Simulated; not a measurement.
# C4H10O2S: one molecule under many settings

Aim: run C4H10O2S under a spread of inputs, and see what each costs and gives.

The runs use an electronic-structure code, Gaussian basis; the settings change from run to run.

### Step 1. The geometry

An earlier PBE0-D4 in a triple-zeta def2 set relaxation fixed the geometry.

17 atoms, charge 0, spin multiplicity 1.

Atoms are counted from 1 here; the program's logs count them from 0.

Bond lengths: C1–C2 1.517 Å, C1–H8 1.092 Å, C1–H9 1.091 Å, C1–H10 1.092 Å, C2–C3 1.521 Å, C2–S4 1.798 Å, C2–H11 1.095 Å, C3–H12 1.090 Å, C3–H13 1.092 Å, C3–H14 1.092 Å, S4–C5 1.772 Å, S4–O6 1.440 Å, S4–O7 1.439 Å, C5–H15 1.090 Å, C5–H16 1.088 Å, C5–H17 1.089 Å. Angles: C2–C1–H8 109.4°, C2–C1–H9 112.5°, C2–C1–H10 110.4°, H8–C1–H9 107.5°, H8–C1–H10 108.3°, H9–C1–H10 108.6°, C1–C2–C3 112.6°, C1–C2–S4 111.5°, C1–C2–H11 111.1°, C3–C2–S4 107.0°, C3–C2–H11 109.8°, S4–C2–H11 104.2°, C2–C3–H12 111.4°, C2–C3–H13 110.5°, C2–C3–H14 109.2°, H12–C3–H13 108.6°, H12–C3–H14 108.7°, H13–C3–H14 108.3° and more.

### Step 2. HSE06/def2-TZVPD

This run has D3(BJ) dispersion, high accuracy.

Input file in.yaml:

```yaml
crystal:
  periodic: [false, false, false]
  atoms:
    - {symbol: C, position_ang: [-0.018541, -1.472402, -0.630014]}
    - {symbol: C, position_ang: [0.637807, -0.159772, -0.246110]}
    - {symbol: C, position_ang: [1.308910, 0.525774, -1.426045]}
    - {symbol: S, position_ang: [-0.556457, 1.002953, 0.429190]}
    - {symbol: C, position_ang: [-1.194681, 0.211030, 1.880714]}
    - {symbol: O, position_ang: [-1.638755, 1.140190, -0.510309]}
    - {symbol: O, position_ang: [0.166234, 2.169702, 0.862604]}
    - {symbol: H, position_ang: [0.722815, -2.125845, -1.095273]}
    - {symbol: H, position_ang: [-0.429500, -2.002209, 0.230919]}
    - {symbol: H, position_ang: [-0.822148, -1.299896, -1.348230]}
    - {symbol: H, position_ang: [1.362256, -0.301993, 0.562436]}
    - {symbol: H, position_ang: [1.762089, 1.471858, -1.130706]}
    - {symbol: H, position_ang: [0.584153, 0.718729, -2.219385]}
    - {symbol: H, position_ang: [2.088573, -0.126575, -1.824370]}
    - {symbol: H, position_ang: [-1.852643, 0.950001, 2.338960]}
    - {symbol: H, position_ang: [-1.763420, -0.675276, 1.607615]}
    - {symbol: H, position_ang: [-0.375492, -0.026672, 2.558206]}
basis:
  gaussian: {orbitals: def2-TZVPD}
hamiltonian: {xc: {name: HSE06}, dispersion: d3bj}
accuracy: high
```

Launch:

```
> dft run in.yaml --threads 2 --pin off --events-out ev --progress --plain --max-ram 20480MiB --backend cuda --devices 0, --max-vram 18GiB
```

The log of the run:

```text
Functional definition: HSE06
  name "HSE06"
  cite "Heyd, Scuseria & Ernzerhof, J. Chem. Phys. 118, 8207 (2003) doi:10.1063/1.1564060"
  cite "Krukau, Vydrov, Izmaylov & Scuseria, J. Chem. Phys. 125, 224106 (2006) doi:10.1063/1.2404663"
  cite "Heyd & Scuseria, J. Chem. Phys. 120, 7274 (2004) doi:10.1063/1.1668634"
  cite "Ernzerhof & Perdew, J. Chem. Phys. 109, 3313 (1998) doi:10.1063/1.476928"
  cite "Perdew, Burke & Ernzerhof, Phys. Rev. Lett. 77, 3865 (1996) doi:10.1103/PhysRevLett.77.3865"
  parent pbe
  parameter a = 0.25
  parameter omega = 0.11/bohr
  # The whole range is PBE's own exchange, as in plane waves. The composition of these papers is wPBEh.
  exchange = pbe_x - a*pbe_x_sr(omega) + a*exact_x_sr(omega)
  correlation = pbe_c
6008 factors; integrals over basis functions are off by at most 7.1e-9 eV
193 factors; integrals over basis functions are off by at most 1.4e-9 eV
mean field evaluation 1: about -19212.9473 eV, gradient 9.5e1 eV
mean field evaluation 2: about -19196.9530 eV, gradient 1.3e2 eV
mean field evaluation 4: about -19229.9019 eV, gradient 6.4e0 eV
mean field evaluation 8: about -19230.4142 eV, gradient 1.3e0 eV
mean field evaluation 16: about -19230.4180 eV, gradient 6.8e-4 eV
mean field -19230.41799023 eV, -706.7048262954 hartree, gradient 6.8e-8 eV, S^2 0.000000; 0 other end points of the search recorded, 0 dependent functions left out
reference -19230.41799613 eV, -706.7048265121 hartree; 33, 33 occupied and 331, 331 virtual orbitals, 6008 factors
Total energy: -19230.71882687 eV, -706.7158818382 hartree
```

Run time: 12 s. Hardware: 1 × H100 (card shared with other runs) with 2 threads of AMD EPYC 7R13, shared host; peak host memory 1.5 GiB.

### Step 3. BLYP/6-31G

Set apart from the defaults: atoms shaken by 0.08 Å, D4 dispersion, high accuracy.

Input file in.yaml:

```yaml
crystal:
  periodic: [false, false, false]
  atoms:
    - {symbol: C, position_ang: [-0.041962, -1.401800, -0.699459]}
    - {symbol: C, position_ang: [0.586763, -0.154282, -0.169587]}
    - {symbol: C, position_ang: [1.316300, 0.546621, -1.442074]}
    - {symbol: S, position_ang: [-0.579902, 0.939784, 0.516444]}
    - {symbol: C, position_ang: [-1.259516, -0.043870, 2.029319]}
    - {symbol: O, position_ang: [-1.800611, 1.015463, -0.421513]}
    - {symbol: O, position_ang: [0.127139, 2.132650, 0.973016]}
    - {symbol: H, position_ang: [0.607258, -2.192243, -1.084967]}
    - {symbol: H, position_ang: [-0.482029, -1.918626, 0.401617]}
    - {symbol: H, position_ang: [-0.956284, -1.354764, -1.404518]}
    - {symbol: H, position_ang: [1.405180, -0.372557, 0.752194]}
    - {symbol: H, position_ang: [1.618634, 1.387396, -1.107953]}
    - {symbol: H, position_ang: [0.626765, 0.847551, -2.158442]}
    - {symbol: H, position_ang: [2.135809, -0.178086, -1.893103]}
    - {symbol: H, position_ang: [-1.892008, 0.875915, 2.382076]}
    - {symbol: H, position_ang: [-1.746882, -0.754970, 1.616527]}
    - {symbol: H, position_ang: [-0.323823, -0.038017, 2.812717]}
basis:
  gaussian: {orbitals: 6-31G}
hamiltonian: {xc: {name: BLYP}, dispersion: d4}
accuracy: high
output: {forces: true}
```

Launch:

```
> dft run in.yaml --threads 2 --pin off --events-out ev --progress --plain --max-ram 20480MiB --backend cpu
```

The log of the run (excerpt; [...] marks lines left out):

```text
Functional definition: BLYP
  name "BLYP"
  cite "Becke, Phys. Rev. A 38, 3098 (1988) doi:10.1103/PhysRevA.38.3098"
  cite "Lee, Yang & Parr, Phys. Rev. B 37, 785 (1988) doi:10.1103/PhysRevB.37.785"
[...]
2331 factors; integrals over basis functions are off by at most 5.1e-9 eV
[...]
mean field -19225.32722449 eV, -706.5177441051 hartree, gradient 5.5e-8 eV, S^2 0.000000; 0 other end points of the search recorded, 0 dependent functions left out
[...]
reference -19225.32728117 eV, -706.5177461881 hartree; 33, 33 occupied and 54, 54 virtual orbitals, 2331 factors
Total energy: -19226.29362924 eV, -706.5532588247 hartree
Atom 0 at    -0.041962    -1.401800    -0.699459 Å, force    -3.242935    -3.073720     3.341942 eV/Å
Atom 1 at     0.586763    -0.154282    -0.169587 Å, force     5.391040    -2.019249    -2.273476 eV/Å
[...]
Atom 7 at     0.607258    -2.192243    -1.084967 Å, force     0.593979     0.276217    -0.057113 eV/Å
Atom 8 at    -0.482029    -1.918626     0.401617 Å, force     0.662723     0.560060    -3.009529 eV/Å
Atom 9 at    -0.956284    -1.354764    -1.404518 Å, force     1.308754     0.644270     1.022123 eV/Å
Atom 10 at     1.405180    -0.372557     0.752194 Å, force    -1.907215     0.489231    -2.430670 eV/Å
Atom 11 at     1.618634     1.387396    -1.107953 Å, force     3.585617     6.279914     2.438633 eV/Å
Atom 12 at     0.626765     0.847551    -2.158442 Å, force    -1.931804    -0.205452    -1.868221 eV/Å
Atom 13 at     2.135809    -0.178086    -1.893103 Å, force    -1.487551     1.533870     0.968784 eV/Å
Atom 14 at    -1.892008     0.875915     2.382076 Å, force     0.382477    -1.964586    -0.123853 eV/Å
Atom 15 at    -1.746882    -0.754970     1.616527 Å, force    -3.393236    -5.733614    -2.048290 eV/Å
Atom 16 at    -0.323823    -0.038017     2.812717 Å, force    -2.361327    -1.027207    -1.823519 eV/Å
Dipole moment:     0.413349    -0.881738     0.165971 e Å
```

Wall time 7 s (2 threads of AMD EPYC 7R13, shared host); peak memory 0.32 GiB.

Largest force 11.209 eV/Å, dipole 4.74 D.

### Step 4. PBE/aug-pcseg-2

Options: atoms shaken by 0.15 Å, a grid of angular degree 47, high accuracy.

Input file in.yaml:

```yaml
crystal:
  periodic: [false, false, false]
  atoms:
    - {symbol: C, position_ang: [0.128928, -1.388532, -0.755795]}
    - {symbol: C, position_ang: [0.594843, 0.039960, -0.346931]}
    - {symbol: C, position_ang: [1.204014, 0.486941, -1.325037]}
    - {symbol: S, position_ang: [-0.483404, 0.848079, 0.394603]}
    - {symbol: C, position_ang: [-1.226924, 0.272353, 1.841217]}
    - {symbol: O, position_ang: [-1.604390, 0.974767, -0.457601]}
    - {symbol: O, position_ang: [0.225367, 2.183842, 0.955150]}
    - {symbol: H, position_ang: [0.349172, -2.181392, -1.102636]}
    - {symbol: H, position_ang: [-0.187276, -2.102662, 0.539128]}
    - {symbol: H, position_ang: [-0.727243, -1.368823, -1.469491]}
    - {symbol: H, position_ang: [1.080135, -0.295509, 0.533008]}
    - {symbol: H, position_ang: [1.826992, 1.670626, -0.981545]}
    - {symbol: H, position_ang: [0.573480, 0.670400, -1.991023]}
    - {symbol: H, position_ang: [2.252652, -0.230594, -1.838557]}
    - {symbol: H, position_ang: [-1.883376, 0.816806, 2.144388]}
    - {symbol: H, position_ang: [-1.938312, -0.466235, 1.766762]}
    - {symbol: H, position_ang: [-0.299907, -0.184108, 2.538425]}
basis:
  gaussian: {orbitals: aug-pcseg-2, final_grid: {core_spheres: 20, valence_spheres: 16, degree: 47}}
hamiltonian: {xc: {name: PBE}}
accuracy: high
output: {forces: true}
```

Launch:

```
> dft run in.yaml --threads 2 --pin off --events-out ev --progress --plain --max-ram 20480MiB --backend cuda --devices 0, --max-vram 18GiB
```

The log of the run (excerpt; [...] marks lines left out):

```text
Functional definition: PBE
  name "PBE"
  cite "Perdew, Burke & Ernzerhof, Phys. Rev. Lett. 77, 3865 (1996) doi:10.1103/PhysRevLett.77.3865"
  parent pbe
[...]
8244 factors; integrals over basis functions are off by at most 3.8e-9 eV
[...]
mean field -19218.00722938 eV, -706.2487392465 hartree, gradient 6.4e-8 eV, S^2 0.000000; 0 other end points of the search recorded, 0 dependent functions left out
[...]
reference -19218.00723832 eV, -706.2487395749 hartree; 33, 33 occupied and 523, 523 virtual orbitals, 8244 factors
Total energy: -19218.00723832 eV, -706.2487395749 hartree
Atom 0 at     0.128928    -1.388532    -0.755795 Å, force    -7.697832     7.284824     7.607890 eV/Å
Atom 1 at     0.594843     0.039960    -0.346931 Å, force    -0.059630   -13.755797     7.827005 eV/Å
Atom 2 at     1.204014     0.486941    -1.325037 Å, force    17.375667     6.727384    -6.163791 eV/Å
[...]
Atom 7 at     0.349172    -2.181392    -1.102636 Å, force     6.587014   -10.034009    -4.668664 eV/Å
Atom 8 at    -0.187276    -2.102662     0.539128 Å, force    -0.034967     2.003559    -3.295371 eV/Å
Atom 9 at    -0.727243    -1.368823    -1.469491 Å, force    -0.949008     0.914364     0.998293 eV/Å
Atom 10 at     1.080135    -0.295509     0.533008 Å, force     2.374845    -0.084994     1.348824 eV/Å
Atom 11 at     1.826992     1.670626    -0.981545 Å, force    -1.787423    -3.106607    -1.256719 eV/Å
Atom 12 at     0.573480     0.670400    -1.991023 Å, force    -4.811407     2.031298    -6.903171 eV/Å
Atom 13 at     2.252652    -0.230594    -1.838557 Å, force    -3.297537     2.016608     1.620553 eV/Å
Atom 14 at    -1.883376     0.816806     2.144388 Å, force    -6.290171     8.599835     4.179123 eV/Å
Atom 15 at    -1.938312    -0.466235     1.766762 Å, force    -1.016341    -3.362732    -1.341282 eV/Å
Atom 16 at    -0.299907    -0.184108     2.538425 Å, force    -2.723269     1.617743    -0.978625 eV/Å
Dipole moment:     0.197849    -1.013944     0.032620 e Å
```

Run time: 17 s. Hardware: 1 × H100 (card shared with other runs) with 2 threads of AMD EPYC 7R13, shared host; peak host memory 2.1 GiB.

Largest force 19.626 eV/Å, dipole 4.96 D.

### Step 5. BLYP/pcseg-2

Options: D3(BJ) dispersion.

Input file in.yaml:

```yaml
crystal:
  periodic: [false, false, false]
  atoms:
    - {symbol: C, position_ang: [-0.018541, -1.472402, -0.630014]}
    - {symbol: C, position_ang: [0.637807, -0.159772, -0.246110]}
    - {symbol: C, position_ang: [1.308910, 0.525774, -1.426045]}
    - {symbol: S, position_ang: [-0.556457, 1.002953, 0.429190]}
    - {symbol: C, position_ang: [-1.194681, 0.211030, 1.880714]}
    - {symbol: O, position_ang: [-1.638755, 1.140190, -0.510309]}
    - {symbol: O, position_ang: [0.166234, 2.169702, 0.862604]}
    - {symbol: H, position_ang: [0.722815, -2.125845, -1.095273]}
    - {symbol: H, position_ang: [-0.429500, -2.002209, 0.230919]}
    - {symbol: H, position_ang: [-0.822148, -1.299896, -1.348230]}
    - {symbol: H, position_ang: [1.362256, -0.301993, 0.562436]}
    - {symbol: H, position_ang: [1.762089, 1.471858, -1.130706]}
    - {symbol: H, position_ang: [0.584153, 0.718729, -2.219385]}
    - {symbol: H, position_ang: [2.088573, -0.126575, -1.824370]}
    - {symbol: H, position_ang: [-1.852643, 0.950001, 2.338960]}
    - {symbol: H, position_ang: [-1.763420, -0.675276, 1.607615]}
    - {symbol: H, position_ang: [-0.375492, -0.026672, 2.558206]}
basis:
  gaussian: {orbitals: pcseg-2}
hamiltonian: {xc: {name: BLYP}, dispersion: d3bj}
output: {forces: true}
```

The command is unchanged.

The log of the run (excerpt; [...] marks lines left out):

```text
Functional definition: BLYP
  name "BLYP"
  cite "Becke, Phys. Rev. A 38, 3098 (1988) doi:10.1103/PhysRevA.38.3098"
  cite "Lee, Yang & Parr, Phys. Rev. B 37, 785 (1988) doi:10.1103/PhysRevB.37.785"
[...]
1718 factors; their error is unknown
[...]
mean field -19241.14043845 eV, -707.0988689997 hartree, gradient 1.6e-5 eV, S^2 0.000000; 0 other end points of the search recorded, 0 dependent functions left out
[...]
reference -19241.14087740 eV, -707.0988851306 hartree; 33, 33 occupied and 321, 321 virtual orbitals, 1718 factors
Total energy: -19242.10796002 eV, -707.1344247613 hartree
Atom 0 at    -0.018541    -1.472402    -0.630014 Å, force    -0.101282    -0.306571    -0.069205 eV/Å
Atom 1 at     0.637807    -0.159772    -0.246110 Å, force     0.380244    -0.268307     0.068794 eV/Å
Atom 2 at     1.308910     0.525774    -1.426045 Å, force     0.191659     0.126000    -0.251595 eV/Å
[...]
Atom 7 at     0.722815    -2.125845    -1.095273 Å, force     0.084003    -0.101500    -0.062450 eV/Å
Atom 8 at    -0.429500    -2.002209     0.230919 Å, force    -0.058243    -0.073187     0.091870 eV/Å
Atom 9 at    -0.822148    -1.299896    -1.348230 Å, force    -0.094961    -0.004510    -0.088039 eV/Å
Atom 10 at     1.362256    -0.301993     0.562436 Å, force     0.092172    -0.039958     0.080827 eV/Å
Atom 11 at     1.762089     1.471858    -1.130706 Å, force     0.065982     0.112442     0.008533 eV/Å
Atom 12 at     0.584153     0.718729    -2.219385 Å, force    -0.070052     0.029258    -0.107210 eV/Å
Atom 13 at     2.088573    -0.126575    -1.824370 Å, force     0.104749    -0.071003    -0.062750 eV/Å
Atom 14 at    -1.852643     0.950001     2.338960 Å, force    -0.084022     0.060312     0.080922 eV/Å
Atom 15 at    -1.763420    -0.675276     1.607615 Å, force    -0.067771    -0.117035     0.010895 eV/Å
Atom 16 at    -0.375492    -0.026672     2.558206 Å, force     0.075805    -0.054861     0.106069 eV/Å
Dipole moment:     0.258634    -0.840197     0.248118 e Å
```

Run time: 2.6 s. Hardware: 1 × H100 (card shared with other runs) with 2 threads of AMD EPYC 7R13, shared host; peak host memory 0.85 GiB.

Largest force 1.745 eV/Å, dipole 4.39 D.

### Step 6. PBEsol/x2c-TZVPPall

Set apart from the defaults: atoms shaken by 0.15 Å, D4 dispersion.

Input file in.yaml:

```yaml
crystal:
  periodic: [false, false, false]
  atoms:
    - {symbol: C, position_ang: [0.009408, -1.458764, -0.898814]}
    - {symbol: C, position_ang: [0.804116, 0.136805, -0.351499]}
    - {symbol: C, position_ang: [1.167039, 0.542341, -1.385234]}
    - {symbol: S, position_ang: [-0.654172, 0.968048, 0.320776]}
    - {symbol: C, position_ang: [-1.236188, -0.087323, 1.910726]}
    - {symbol: O, position_ang: [-1.513116, 1.286210, -0.449023]}
    - {symbol: O, position_ang: [0.127844, 2.358913, 0.742589]}
    - {symbol: H, position_ang: [0.721029, -2.231113, -1.363806]}
    - {symbol: H, position_ang: [-0.350060, -1.993020, 0.215608]}
    - {symbol: H, position_ang: [-0.694423, -1.623363, -1.326074]}
    - {symbol: H, position_ang: [1.152514, -0.008128, 0.835610]}
    - {symbol: H, position_ang: [1.850437, 1.500097, -1.010080]}
    - {symbol: H, position_ang: [0.764831, 0.708757, -2.284248]}
    - {symbol: H, position_ang: [2.233729, -0.237534, -1.644437]}
    - {symbol: H, position_ang: [-2.067929, 1.087001, 2.383874]}
    - {symbol: H, position_ang: [-1.841372, -0.464008, 1.665309]}
    - {symbol: H, position_ang: [-0.255028, 0.000175, 2.654056]}
basis:
  gaussian: {orbitals: x2c-TZVPPall}
hamiltonian: {xc: {name: PBEsol}, dispersion: d4}
output: {forces: true}
```

The command is unchanged.

The log of the run (excerpt; [...] marks lines left out):

```text
Functional definition: PBEsol
  name "PBEsol"
  cite "Perdew et al., Phys. Rev. Lett. 100, 136406 (2008) doi:10.1103/PhysRevLett.100.136406"
  cite "Perdew, Burke & Ernzerhof, Phys. Rev. Lett. 77, 3865 (1996) doi:10.1103/PhysRevLett.77.3865"
  parent pbesol
[...]
1904 factors; their error is unknown
[...]
mean field -19194.23069692 eV, -705.3749677950 hartree, gradient 9.0e-6 eV, S^2 0.000000; 0 other end points of the search recorded, 0 dependent functions left out
[...]
reference -19194.23074544 eV, -705.3749695782 hartree; 33, 33 occupied and 335, 335 virtual orbitals, 1904 factors
Total energy: -19194.39064524 eV, -705.3808457872 hartree
Relativity: scalar
Atom 0 at     0.009408    -1.458764    -0.898814 Å, force    15.735281     0.670384    14.056180 eV/Å
Atom 1 at     0.804116     0.136805    -0.351499 Å, force   -11.641525   -12.176887    19.036580 eV/Å
[...]
Atom 7 at     0.721029    -2.231113    -1.363806 Å, force     0.073798     1.275036     0.859275 eV/Å
Atom 8 at    -0.350060    -1.993020     0.215608 Å, force     1.196849     1.054914    -2.612737 eV/Å
Atom 9 at    -0.694423    -1.623363    -1.326074 Å, force   -16.051584    -1.601303    -9.938923 eV/Å
Atom 10 at     1.152514    -0.008128     0.835610 Å, force     0.756150    -0.008603    -3.342225 eV/Å
Atom 11 at     1.850437     1.500097    -1.010080 Å, force    -1.187184    -0.869112    -1.564305 eV/Å
Atom 12 at     0.764831     0.708757    -2.284248 Å, force    -2.339904     0.568109    -3.309757 eV/Å
Atom 13 at     2.233729    -0.237534    -1.644437 Å, force    -2.408815     1.948458    -0.020262 eV/Å
Atom 14 at    -2.067929     1.087001     2.383874 Å, force     2.492745    -2.949652    -1.101377 eV/Å
Atom 15 at    -1.841372    -0.464008     1.665309 Å, force   -26.127085   -18.723466   -10.205130 eV/Å
Atom 16 at    -0.255028     0.000175     2.654056 Å, force    -3.043473    -1.182303    -1.831677 eV/Å
Dipole moment:     0.026975    -0.873885     0.000163 e Å
```

Wall time 2.9 s (1 × H100 (card shared with other runs) with 2 threads of AMD EPYC 7R13, shared host); peak host memory 0.9 GiB.

Largest force 38.058 eV/Å, dipole 4.20 D.

[end of part 1 of 2]
